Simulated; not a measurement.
# EuAlSi (P-6m2): equation of state, part 2 of 4

Aim: the bulk modulus of EuAlSi (P-6m2) from energies at several volumes around the relaxed one, with shape and atoms relaxed at each.

DFT r²SCAN, scalar-relativistic, plane waves, PAW.

## (3) Volume × 1.020

File input.yaml:

```yaml
crystal:
  lattice:
    - [4.2481537718, 0.0, 0.0]
    - [-2.1240768859, 3.6790090856, 0.0]
    - [0.0, 0.0, 4.4690262669]
  atoms:
    - { symbol: Eu, position: [0.0, 0.0, 0.0], spin: 7.51 }
    - { symbol: Al, position: [0.6666666667, 0.3333333333, 0.5] }
    - { symbol: Si, position: [0.3333333333, 0.6666666667, 0.5] }
basis:
  ecutwfc: 500
  ecutrho_ratio: 4
kpoints:
  mp_grid: { grid: [12, 12, 10] }
hamiltonian:
  xc: r2scan
scf:
  occupations: { method: gaussian, width: 0.05 }
output:
  forces: true
  stress: true
  eigenvalues: true
  populations: true
magnetization:
  spin_polarized: true
relax:
  f_tol: 0.01
  max_steps: 40
  cell: { stress_tol: 0.1, fix: [volume] }
```

On the command line:

```console
$ dft run input.yaml --threads 2 --pin off --max-ram 5120MiB --backend cpu --events-out ev --progress --plain --runs-dir out
```

What it wrote:

```text
Warning: where an SCF of this run starts from atoms to list the orders of its open shells, Eu (site 0, from 0) starts with 6.32 μB on its 4f shell and 0.68 μB on its 5d shell, in the place of the 7.51 μB that the deck gives it: its open shells can hold no more by Hund's first rule. To start from spheres of the given moment, type scf.initial_density.shell_occupations: []
Warning: RAYON_NUM_THREADS=2 ignored (pool sized by the plan → 2); use --threads N
Eu: projections on atomic orbitals take those of the free atom [Kr 4d10] 4f7 5s2 5p6 5d0 6s2, of charge +0.00 (hamiltonian.pseudopotentials.projection_atoms); the dataset's partial waves leave at most 1.0e-3 of an orbital's norm unspanned inside its sphere
[... 11 set-up lines as earlier in the session ...]
Crystal: 3 atoms, lattice volume = 69.846 Å³
Basis set: ecut = 500 eV, 1763 PW (Γ), exchange–correlation on 128×128×144 points (64 copies of the dense FFT grid, shifted against one another)
Bands: 20, of which v1, the nominal top of the filled ones, is band 12 counted from 1 (11 counted from 0)
[... 2 set-up lines as earlier in the session ...]
Magnetic group: BNS 187.209 (UNI 1439), of the structure as read, at distance tolerance 4.1e-5 Å
k-points: 114 of 1440 (time reversal used)
[... 11 set-up lines as earlier in the session ...]
Starting moments: Σ|m| = 7.51 μB on 1 of 3 sites
[... 2 set-up lines as earlier in the session ...]
iter 1 solved again at ethr=2.32e-3 eV; its pass at ethr=3.10e-3 eV (dr2=5.56e-1 eV) is discarded
SCF iter   1: F=—  HF=-9960.556409 eV  |F-HF|=—  |Δ(HF+E_count)|=         —  Δρ=3.23e-2 (↑3.23e-2 ↓2.11e-2)  dr2=5.62e-1  dr2_τ=4.25e-3  dr2_m=3.54e-1  M=6.921 μB ∫|m|=6.972 μB  β_m=1.00  ethr=2.32e-3  ⟨swp⟩=2.1  Hψ=33254  notcnv=0
Mixer restart at iter 1: flushing history
preconditioner: auto → Kerker (q_TF=auto, 2.283 Å⁻¹)  [metal: Δε(μ)=0.001 eV  Ē_g=9.275 eV  σ=0.050 eV  W_gap=0.01  n_scr=20 (ndim 8)  ℏωp=19.4 eV  f_vac=0.000  D(μ)=4.86/eV (n_scr^D=58)]
spin=Collinear: Kerker preconditioning applied to the charge; magnetization (m = ρ↑ − ρ↓) channel mixes plain (no charge-response kernel on spin).
SCF iter   2: F=—  HF=-9960.866020 eV  |F-HF|=—  |Δ(HF+E_count)|=   3.10e-1  Δρ=1.05e-2 (↑1.05e-2 ↓1.03e-2)  dr2=3.39e-1  dr2_τ=3.92e-3  dr2_m=1.65e-3  M=6.896 μB ∫|m|=6.982 μB  β_m=1.00  ethr=2.32e-3  ⟨swp⟩=2.6  Hψ=10263  notcnv=0  defer=198  κ⁻¹=1.0e0(r=1)
SCF iter   3: F=—  HF=-9961.001906 eV  |F-HF|=—  |Δ(HF+E_count)|=   1.36e-1  Δρ=7.98e-3 (↑7.98e-3 ↓7.78e-3)  dr2=1.92e-1  dr2_τ=5.99e-4  dr2_m=3.56e-4  M=6.922 μB ∫|m|=7.028 μB  β_m=1.00  ethr=1.41e-3  ⟨swp⟩=2.8  Hψ=8119  notcnv=0  defer=201  κ⁻¹=6.4e-2(r=2)
SCF iter   4: F=—  HF=-9961.274208 eV  |F-HF|=—  |Δ(HF+E_count)|=   2.72e-1  Δρ=4.42e-3 (↑4.42e-3 ↓2.24e-3)  dr2=2.89e-2  dr2_τ=1.82e-4  dr2_m=1.54e-3  M=7.039 μB ∫|m|=7.171 μB  β_m=1.00  ethr=8.02e-4  ⟨swp⟩=3.3  Hψ=10011  notcnv=0  defer=220  κ⁻¹=9.8e-3(r=3)
SCF iter   5: F=—  HF=-9961.296964 eV  |F-HF|=—  |Δ(HF+E_count)|=   2.28e-2  Δρ=4.14e-3 (↑4.14e-3 ↓2.24e-3)  dr2=3.11e-2  dr2_τ=1.11e-4  dr2_m=8.45e-4  M=7.062 μB ∫|m|=7.187 μB  β_m=1.00  ethr=1.21e-4  ⟨swp⟩=2.0  Hψ=6789  notcnv=0  defer=249  κ⁻¹=3.6e-4(r=4)
SCF iter   6: F=—  HF=-9961.304179 eV  |F-HF|=—  |Δ(HF+E_count)|=   7.22e-3  Δρ=3.86e-3 (↑3.86e-3 ↓2.22e-3)  dr2=2.87e-2  dr2_τ=1.14e-4  dr2_m=6.36e-4  M=7.068 μB ∫|m|=7.191 μB  β_m=1.00  ethr=1.21e-4  ⟨swp⟩=1.5  Hψ=5289  notcnv=0  defer=253  κ⁻¹=9.1e-5(r=5)
SCF iter   7: F=—  HF=-9961.374453 eV  |F-HF|=—  |Δ(HF+E_count)|=   7.03e-2  Δρ=1.04e-3 (↑1.04e-3 ↓7.68e-4)  dr2=2.94e-3  dr2_τ=3.01e-5  dr2_m=7.08e-5  M=7.167 μB ∫|m|=7.265 μB  β_m=1.00  ethr=1.20e-4  ⟨swp⟩=4.1  Hψ=11539  notcnv=0  defer=260  κ⁻¹=9.0e-6(r=6)
SCF iter   8: F=—  HF=-9961.375174 eV  |F-HF|=—  |Δ(HF+E_count)|=   7.21e-4  Δρ=6.95e-4 (↑6.95e-4 ↓6.39e-4)  dr2=1.23e-3  dr2_τ=9.24e-6  dr2_m=7.27e-6  M=7.177 μB ∫|m|=7.278 μB  β_m=1.00  ethr=1.23e-5  ⟨swp⟩=2.6  Hψ=10031  notcnv=0  defer=291  κ⁻¹=8.7e-6(r=7)
SCF iter   9: F=—  HF=-9961.375276 eV  |F-HF|=—  |Δ(HF+E_count)|=   1.02e-4  Δρ=5.54e-4 (↑5.54e-4 ↓3.59e-4)  dr2=3.93e-4  dr2_τ=2.27e-6  dr2_m=8.29e-5  M=7.173 μB ∫|m|=7.280 μB  β_m=1.00  ethr=5.13e-6  ⟨swp⟩=2.2  Hψ=8772  notcnv=0  defer=293  κ⁻¹=7.0e-6(r=8)
SCF iter  10: F=—  HF=-9961.375472 eV  |F-HF|=—  |Δ(HF+E_count)|=   1.95e-4  Δρ=4.17e-4 (↑4.17e-4 ↓1.33e-4)  dr2=1.31e-4  dr2_τ=3.54e-7  dr2_m=2.48e-5  M=7.181 μB ∫|m|=7.284 μB  β_m=1.00  ethr=1.64e-6  ⟨swp⟩=2.5  Hψ=8926  notcnv=0  defer=298  κ⁻¹=1.5e-5(r=8)
SCF iter  11: F=—  HF=-9961.375618 eV  |F-HF|=—  |Δ(HF+E_count)|=   1.46e-4  Δρ=2.07e-4 (↑2.07e-4 ↓8.64e-5)  dr2=4.80e-5  dr2_τ=1.96e-7  dr2_m=4.96e-6  M=7.178 μB ∫|m|=7.279 μB  β_m=1.00  ethr=5.45e-7  ⟨swp⟩=2.0  Hψ=7580  notcnv=0  defer=297  κ⁻¹=1.6e-5(r=8)
SCF iter  12: F=—  HF=-9961.375651 eV  |F-HF|=—  |Δ(HF+E_count)|=   3.31e-5  Δρ=1.10e-4 (↑1.10e-4 ↓5.06e-5)  dr2=1.42e-5  dr2_τ=6.20e-8  dr2_m=1.93e-6  M=7.177 μB ∫|m|=7.277 μB  β_m=1.00  ethr=2.00e-7  ⟨swp⟩=2.0  Hψ=7308  notcnv=0  defer=297  κ⁻¹=3.5e-5(r=8)
SCF iter  13: F=—  HF=-9961.375673 eV  |F-HF|=—  |Δ(HF+E_count)|=   2.15e-5  Δρ=1.12e-4 (↑1.12e-4 ↓2.82e-5)  dr2=9.50e-6  dr2_τ=1.48e-8  dr2_m=1.87e-6  M=7.175 μB ∫|m|=7.276 μB  β_m=1.00  ethr=5.91e-8  ⟨swp⟩=2.0  Hψ=7785  notcnv=0  defer=296  κ⁻¹=1.4e-5(r=8)
SCF iter  14: F=—  HF=-9961.375676 eV  |F-HF|=—  |Δ(HF+E_count)|=   3.82e-6  Δρ=2.22e-5 (↑2.22e-5 ↓1.62e-5)  dr2=7.21e-7  dr2_τ=3.36e-9  dr2_m=1.12e-7  M=7.176 μB ∫|m|=7.278 μB  β_m=1.00  ethr=3.96e-8  ⟨swp⟩=2.0  Hψ=7395  notcnv=0  defer=294  κ⁻¹=2.5e-6(r=8)
SCF iter  15: F=—  HF=-9961.375678 eV  |F-HF|=—  |Δ(HF+E_count)|=   1.03e-6  Δρ=9.17e-6 (↑7.16e-6 ↓9.17e-6)  dr2=8.65e-8  dr2_τ=2.02e-9  dr2_m=1.49e-8  M=7.176 μB ∫|m|=7.277 μB  β_m=1.00  ethr=3.00e-9  ⟨swp⟩=2.0  Hψ=7320  notcnv=0  defer=294  κ⁻¹=1.8e-5(r=8)
SCF iter  16: F=—  HF=-9961.375678 eV  |F-HF|=—  |Δ(HF+E_count)|=   3.46e-7  Δρ=1.01e-5 (↑1.01e-5 ↓3.02e-6)  dr2=8.47e-8  dr2_τ=5.89e-10  dr2_m=1.88e-8  M=7.176 μB ∫|m|=7.277 μB  β_m=1.00  ethr=3.60e-10  ⟨swp⟩=8.2  Hψ=25549  notcnv=0  κ⁻¹=3.6e-6(r=8)
SCF iter  17: F=-9961.375678 eV  HF=-9961.375678 eV  |F-HF|=4.45e-9  |Δ(HF+E_count)|=  4.07e-10  Δρ=3.47e-6 (↑3.47e-6 ↓1.99e-6)  dr2=1.10e-8  dr2_τ=1.42e-10  dr2_m=2.78e-9  M=7.176 μB ∫|m|=7.277 μB  ethr=3.53e-10  ⟨swp⟩=4.3  Hψ=12769  notcnv=0
SCF 1 converged in 17 iterations: F = -9961.375678 eV  dr2 = 1.10e-8
relax step   1: F+E_penalty+E_count = -9961.37567786 eV  Δ(F+E_penalty+E_count) = +0.000e0 eV  max|allowed force component| = 6.939e-17 eV/Å  Δτ_max = 0.0000 Å  P = -1.275 GPa  Ω = 69.846 Å³  fix = [volume]  reactions: volume -1.275 GPa  (17 SCF iters, dr2 threshold 1.00e-7 eV, accepted)
Basis set: ecut = 500 eV, 1775 PW (Γ), exchange–correlation on 128×128×144 points (64 copies of the dense FFT grid, shifted against one another)
Initial density: handed on by an earlier stage of this run
Starting moments: Σ|m| = 7.51 μB on 1 of 3 sites; this step starts from the density that it was given
Initial wavefunctions: those handed on with the density
iter 1 solved again at ethr=7.67e-7 eV; its pass at ethr=3.10e-3 eV (dr2=1.84e-4 eV) is discarded
SCF iter   1: F=—  HF=-9961.375401 eV  |F-HF|=—  |Δ(HF+E_count)|=         —  Δρ=8.19e-4 (↑8.17e-4 ↓8.19e-4)  dr2=2.13e-4  dr2_τ=8.14e-5  dr2_m=4.05e-4  M=7.177 μB ∫|m|=7.277 μB  β_m=1.00  ethr=7.67e-7  ⟨swp⟩=2.8  Hψ=31031  notcnv=0
preconditioner: auto → Kerker (q_TF=auto, 2.283 Å⁻¹)  [metal: Δε(μ)=0.011 eV  Ē_g=9.201 eV  σ=0.050 eV  W_gap=0.12  n_scr=20 (ndim 8)  ℏωp=19.4 eV  f_vac=0.000  D(μ)=1.44/eV (n_scr^D=8)]
spin=Collinear: Kerker preconditioning applied to the charge; magnetization (m = ρ↑ − ρ↓) channel mixes plain (no charge-response kernel on spin).
SCF iter   2: F=—  HF=-9961.376607 eV  |F-HF|=—  |Δ(HF+E_count)|=   1.21e-3  Δρ=2.16e-4 (↑2.16e-4 ↓1.90e-4)  dr2=1.31e-4  dr2_τ=6.76e-7  dr2_m=1.22e-5  M=7.178 μB ∫|m|=7.277 μB  β_m=1.00  ethr=7.67e-7  ⟨swp⟩=2.0  Hψ=7173  notcnv=0  κ⁻¹=1.0e0(r=1)
SCF iter   3: F=—  HF=-9961.376620 eV  |F-HF|=—  |Δ(HF+E_count)|=   1.32e-5  Δρ=1.10e-4 (↑1.09e-4 ↓1.10e-4)  dr2=7.63e-5  dr2_τ=8.51e-8  dr2_m=1.54e-8  M=7.178 μB ∫|m|=7.277 μB  β_m=1.00  ethr=5.48e-7  ⟨swp⟩=2.5  Hψ=5672  notcnv=0  κ⁻¹=2.5e-2(r=2)
SCF iter   4: F=—  HF=-9961.376608 eV  |F-HF|=—  |Δ(HF+E_count)|=   1.14e-5  Δρ=5.17e-5 (↑5.17e-5 ↓4.23e-5)  dr2=1.26e-5  dr2_τ=2.73e-8  dr2_m=3.12e-7  M=7.178 μB ∫|m|=7.278 μB  β_m=1.00  ethr=3.18e-7  ⟨swp⟩=2.5  Hψ=5969  notcnv=0  κ⁻¹=8.5e-3(r=3)
SCF iter   5: F=—  HF=-9961.376609 eV  |F-HF|=—  |Δ(HF+E_count)|=   1.04e-6  Δρ=2.59e-5 (↑2.59e-5 ↓2.51e-5)  dr2=2.03e-6  dr2_τ=8.65e-9  dr2_m=7.59e-9  M=7.178 μB ∫|m|=7.278 μB  β_m=1.00  ethr=5.24e-8  ⟨swp⟩=2.4  Hψ=7269  notcnv=0  κ⁻¹=6.9e-4(r=4)
SCF iter   6: F=—  HF=-9961.376610 eV  |F-HF|=—  |Δ(HF+E_count)|=   7.80e-7  Δρ=2.16e-5 (↑2.16e-5 ↓1.30e-5)  dr2=9.34e-7  dr2_τ=1.75e-9  dr2_m=5.23e-8  M=7.179 μB ∫|m|=7.278 μB  β_m=1.00  ethr=8.46e-9  ⟨swp⟩=2.6  Hψ=6586  notcnv=0  κ⁻¹=5.4e-4(r=5)
SCF iter   7: F=—  HF=-9961.376611 eV  |F-HF|=—  |Δ(HF+E_count)|=   5.96e-7  Δρ=1.57e-5 (↑1.57e-5 ↓7.34e-6)  dr2=3.97e-7  dr2_τ=1.56e-9  dr2_m=1.73e-8  M=7.179 μB ∫|m|=7.278 μB  β_m=1.00  ethr=3.89e-9  ⟨swp⟩=2.3  Hψ=7125  notcnv=0  κ⁻¹=9.5e-5(r=6)
SCF iter   8: F=—  HF=-9961.376611 eV  |F-HF|=—  |Δ(HF+E_count)|=   2.34e-7  Δρ=7.44e-6 (↑7.02e-6 ↓7.44e-6)  dr2=1.28e-7  dr2_τ=1.01e-9  dr2_m=3.76e-10  M=7.179 μB ∫|m|=7.278 μB  β_m=1.00  ethr=1.66e-9  ⟨swp⟩=2.0  Hψ=6987  notcnv=0  κ⁻¹=3.6e-5(r=7)
SCF iter   9: F=-9961.376611 eV  HF=-9961.376611 eV  |F-HF|=9.07e-8  |Δ(HF+E_count)|=   4.25e-8  Δρ=1.10e-5 (↑1.10e-5 ↓2.96e-6)  dr2=1.20e-7  dr2_τ=1.54e-10  dr2_m=2.06e-8  M=7.179 μB ∫|m|=7.279 μB  ethr=5.33e-10  ⟨swp⟩=2.6  Hψ=16826  notcnv=0
SCF 2 converged in 9 iterations: F = -9961.376611 eV  dr2 = 1.20e-7
relax step   2: F+E_penalty+E_count = -9961.37661100 eV  Δ(F+E_penalty+E_count) = -9.331e-4 eV  max|allowed force component| = 1.264e-16 eV/Å  Δτ_max = 0.0000 Å  P = -1.089 GPa  Ω = 69.846 Å³  energy of the carried Pulay correction = +1.365e-6 eV  fix = [volume]  reactions: volume -1.089 GPa  (9 SCF iters, dr2 threshold 3.00e-7 eV, accepted)
Initial wavefunctions: pseudopotential atomic-orbital guess (no wavefunctions were taken with the density)
iter 1 solved again at ethr=1.08e-7 eV; its pass at ethr=3.10e-3 eV (dr2=2.59e-5 eV) is discarded
SCF iter   1: F=—  HF=-9961.376614 eV  |F-HF|=—  |Δ(HF+E_count)|=         —  Δρ=5.55e-6 (↑3.47e-6 ↓5.55e-6)  dr2=1.86e-8  dr2_τ=7.20e-9  dr2_m=3.99e-9  M=7.179 μB ∫|m|=7.279 μB  β_m=1.00  ethr=1.08e-7  ⟨swp⟩=3.8  Hψ=41143  notcnv=0
preconditioner: auto → Kerker (q_TF=auto, 2.283 Å⁻¹)  [metal: Δε(μ)=0.012 eV  Ē_g=9.200 eV  σ=0.050 eV  W_gap=0.14  n_scr=20 (ndim 8)  ℏωp=19.4 eV  f_vac=0.000  D(μ)=1.46/eV (n_scr^D=8)]
spin=Collinear: Kerker preconditioning applied to the charge; magnetization (m = ρ↑ − ρ↓) channel mixes plain (no charge-response kernel on spin).
SCF iter   2: F=—  HF=-9961.376614 eV  |F-HF|=—  |Δ(HF+E_count)|=   2.68e-7  Δρ=3.28e-6 (↑3.28e-6 ↓3.11e-6)  dr2=1.88e-8  dr2_τ=7.39e-10  dr2_m=7.05e-10  M=7.179 μB ∫|m|=7.278 μB  β_m=1.00  ethr=7.74e-11  ⟨swp⟩=3.3  Hψ=9300  notcnv=0  κ⁻¹=1.0e0(r=1)
SCF iter   3: F=—  HF=-9961.376614 eV  |F-HF|=—  |Δ(HF+E_count)|=   1.16e-8  Δρ=2.48e-6 (↑2.48e-6 ↓2.46e-6)  dr2=1.54e-8  dr2_τ=3.95e-10  dr2_m=1.27e-10  M=7.179 μB ∫|m|=7.278 μB  β_m=1.00  ethr=7.74e-11  ⟨swp⟩=1.0  Hψ=4560  notcnv=0  κ⁻¹=8.4e-2(r=2)
SCF iter   4: F=—  HF=-9961.376614 eV  |F-HF|=—  |Δ(HF+E_count)|=   1.21e-8  Δρ=1.51e-6 (↑1.42e-6 ↓1.51e-6)  dr2=7.59e-9  dr2_τ=1.33e-10  dr2_m=1.75e-11  M=7.179 μB ∫|m|=7.278 μB  β_m=1.00  ethr=6.41e-11  ⟨swp⟩=1.6  Hψ=5725  notcnv=0  κ⁻¹=5.9e-2(r=3)
SCF iter   5: F=—  HF=-9961.376614 eV  |F-HF|=—  |Δ(HF+E_count)|=   3.44e-9  Δρ=7.87e-7 (↑7.87e-7 ↓6.05e-7)  dr2=6.69e-10  dr2_τ=2.85e-11  dr2_m=1.07e-10  M=7.179 μB ∫|m|=7.278 μB  β_m=1.00  ethr=3.16e-11  ⟨swp⟩=2.0  Hψ=7015  notcnv=0  κ⁻¹=1.2e-2(r=4)
SCF iter   6: F=—  HF=-9961.376614 eV  |F-HF|=—  |Δ(HF+E_count)|=  3.58e-10  Δρ=6.21e-7 (↑6.21e-7 ↓4.86e-7)  dr2=4.39e-10  dr2_τ=2.41e-11  dr2_m=2.06e-11  M=7.179 μB ∫|m|=7.278 μB  β_m=1.00  ethr=2.79e-12  ⟨swp⟩=2.2  Hψ=6864  notcnv=0  κ⁻¹=2.5e-3(r=5)
SCF iter   7: F=—  HF=-9961.376614 eV  |F-HF|=—  |Δ(HF+E_count)|=   1.12e-9  Δρ=2.73e-7 (↑2.61e-7 ↓2.73e-7)  dr2=2.00e-10  dr2_τ=4.82e-12  dr2_m=1.13e-12  M=7.179 μB ∫|m|=7.278 μB  β_m=1.00  ethr=1.83e-12  ⟨swp⟩=2.4  Hψ=6720  notcnv=0  κ⁻¹=1.0e-3(r=6)
SCF iter   8: F=—  HF=-9961.376614 eV  |F-HF|=—  |Δ(HF+E_count)|=  2.33e-10  Δρ=1.27e-7 (↑1.26e-7 ↓1.27e-7)  dr2=3.25e-11  dr2_τ=1.46e-12  dr2_m=3.88e-13  M=7.179 μB ∫|m|=7.278 μB  β_m=1.00  ethr=1.00e-12  ⟨swp⟩=2.0  Hψ=7267  notcnv=0  κ⁻¹=1.1e-4(r=7)
SCF iter   9: F=-9961.376614 eV  HF=-9961.376614 eV  |F-HF|=4.37e-11  |Δ(HF+E_count)|=  2.91e-11  Δρ=1.09e-7 (↑1.09e-7 ↓9.98e-8)  dr2=1.39e-11  dr2_τ=1.05e-12  dr2_m=6.83e-13  M=7.179 μB ∫|m|=7.278 μB  ethr=1.00e-12  ⟨swp⟩=3.1  Hψ=13828  notcnv=0
SCF 3 converged in 9 iterations: F = -9961.376614 eV  dr2 = 1.39e-11
relax step   3: F+E_penalty+E_count = -9961.37661433 eV  Δ(F+E_penalty+E_count) = -3.326e-6 eV  max|allowed force component| = 1.388e-16 eV/Å  Δτ_max = 0.0000 Å  P = -1.090 GPa  Ω = 69.846 Å³  fix = [volume]  reactions: volume -1.090 GPa  stress off target by 5.71e-2 GPa on what of the cell is left free  SCF on the basis re-selected at this cell (its energy is not comparable with the rows above)  (9 SCF iters)
basis re-selected at this cell: Δ(F+E_penalty+E_count) = -3.326e-6 eV, ΔP = -0.001 GPa vs the last step (what re-selecting the basis moved, of the pressure what is left beyond the Pulay correction that the steps carried, after the strain that the cell walked since its last selection, with what the two solves' SCF thresholds leave and, on support functions, any second-order correction that the steps lacked; it is no measure of the basis error at this ecutwfc). This SCF's stress stands 5.71e-2 GPa from its target on what of the cell is left free (relax.cell.stress_tol is 1.00e-1 GPa) and its largest allowed force component is 1.39e-16 eV/Å (relax.f_tol is 1.00e-2 eV/Å): within both
SCF converged after 9 iterations
Stability not checked: this state was not tested for a lower state beside it, because the mixer in use, unlike msr1, does not test its closes by its own steps (another_mixer; see scf.mixing.algorithm and scf.lower_state_search)
Magnetization: 7.1789 μB (15.5895 up, 8.4105 down)
Absolute magnetization: 7.2790 μB (∫|ρ↑−ρ↓|, with the PAW one-centre terms)
Spin contamination: 0.0207 ħ² per cell (⟨S²⟩ above its minimum at these occupations)
Per-site moments (μB) at R_I (Å): [(6.841233600889197, 1.3699124740924857), (0.0068345744042648815, 1.0091754884817914), (-0.02119980534271828, 1.0091754884817914)]
Free energy (F): -9961.376614 eV
Harris-Foulkes:  -9961.376614 eV  (|F-HF|=4.37e-11)
Internal energy: -9961.374793 eV  (E = F + TS)
E sigma→0 (E₀):  -9961.375703 eV
Entropy (-TS):   -0.001822 eV (-0.607 meV/atom)
Fermi energy:    9.188268 eV
--- Per-component energies (eV) ---
  E_band       = -18.356551
  E_kinetic    = 416.655312
  E_local      = -2262.169885  (includes V_loc(G=0)·N_el)
  E_nonlocal   = 501.872601
  E_hartree    = 919.533311
  E_xc         = -260.149034
  E_vxc        = -307.362507  (∫ρ·V_xc dr)
  E_paw        = -7397.283113  (= ΣΔE_a)
  E_vpaw       = -222.563587  (= ΣTr[D̂ρ^β])
  E_aug_tail   = 0.000004  (compensation charges beyond the density's cutoff)
  E_vtau       = 16.144770  (kinetic-family band-sum trace: ∫τ·v_τ [+ j·A + Jᵃ·Aᵃ] dr)
  E_ewald      = -1879.978191
  E_core_change = 0.144202  (= ΣΔE_core)
  E_smearing   = -0.001822  (= −TS)
  E_closure    = 0.000000  (closes the sum)
  Σ components = -9961.376614   (vs F -9961.376614, Δ=0.00e0)
--- Forces (eV/Å), atoms counted from 1 ---
  atom   1  Eu    -0.00000000     0.00000000     0.00000000
  atom   2  Al     0.00000000    -0.00000000     0.00000000
  atom   3  Si    -0.00000000     0.00000000     0.00000000
  max |Σ_I F_I| component: 2.78e-17 eV/Å
--- Stress (GPa, compression-positive) ---
       -1.118194      -0.000000       0.000000
       -0.000000      -1.118194      -0.000000
        0.000000      -0.000000      -1.032562
  P = ⅓ Tr σ = -1.0896 GPa (-10.896 kbar)
--- Band table (eV; the first three rows and the last of 228) ---
  k-point 0 ↑: bands = ["-33.3756", "-11.5858", "-11.4368", "-11.4368", "-1.2488", "7.4445", "7.4624", "7.4624", "8.3358", "8.7327", "8.7327", "8.7431", "8.8326", "8.8326", "8.8705", "9.1072", "10.4190", "11.7408", "11.7408", "12.7345"]
  k-point 1 ↑: bands = ["-33.3755", "-11.5958", "-11.4360", "-11.4360", "-1.1834", "6.8473", "7.4939", "7.4939", "8.5675", "8.7377", "8.7377", "8.7827", "8.8517", "8.8517", "8.8705", "9.4385", "10.4702", "11.2598", "11.2598", "13.1455"]
  k-point 2 ↑: bands = ["-33.3750", "-11.6219", "-11.4341", "-11.4341", "-1.0026", "5.9569", "7.5779", "7.5779", "8.6697", "8.7544", "8.7544", "8.8081", "8.8706", "8.9106", "8.9106", "10.2457", "10.6176", "10.6332", "10.6332", "12.5819"]
  k-point 113 ↓: bands = ["-29.7120", "-9.0171", "-8.9256", "-8.9234", "1.0600", "3.0365", "5.7989", "7.5513", "8.6099", "12.0743", "13.5929", "13.7194", "14.3610", "14.8945", "14.9183", "14.9370", "15.2201", "15.2441", "15.5779", "15.6192"]
--- Relaxed structure (2 steps of the walk, 2 accepted, 1 SCFs on fresh bases) ---
  F+E_penalty+E_count = -9961.37661433 eV   max|allowed force component| = 1.388e-16 eV/Å   (the final SCF, on the basis selected at the relaxed cell)
  cell:  # Å, volume = 69.8464 Å³
    - [4.237438108614795, 0.0, 0.0]
    - [-2.1187190543073977, 3.669729049024696, 1.721497714582932e-19]
    - [0.0, 2.091165943305905e-19, 4.491657455651879]
  atoms:
    - { symbol: Eu, position: [-3.489943260239278e-35, -6.979886520478556e-35, 7.182511466579433e-36] }
    - { symbol: Al, position: [0.6666666666666667, 0.33333333333333337, 0.5] }
    - { symbol: Si, position: [0.33333333333333337, 0.6666666666666667, 0.5] }
--- Löwdin populations: 3 sites ---
  site symbol       q [e]    m [muB]
     0     Eu     16.8091     7.1468
     1     Al      2.9282     0.0631
     2     Si      4.1900    -0.0460
  spilling = 0.003030 (of n_electrons = 24.000000)
```

It took 2.2 min on 2 threads of Intel Xeon 6975P-C (Granite Rapids), shared host; peak memory 0.88 GiB.

How the relaxation went:

| step | energy from step 1 (meV/atom) | largest force component (eV/Å) | pressure (GPa) | volume (Å³/atom) |
| --- | --- | --- | --- | --- |
| 1 | 0.0 | 0.000 | -1.28 | 23.282 |
| 2 | -0.3 | 0.000 | -1.09 | 23.282 |
| 3 | -0.3 | 0.000 | -1.09 | 23.282 |

Step 1 is the start. Step 3 repeats the geometry before it on a plane-wave basis chosen anew for the final cell, which leaves the energy as it was.

Result: volume 23.282 Å³/atom, pressure -1.09 GPa, metallic, moments in the atoms' spheres Eu 6.84 μB.

(Continued in part 3 of 4.)
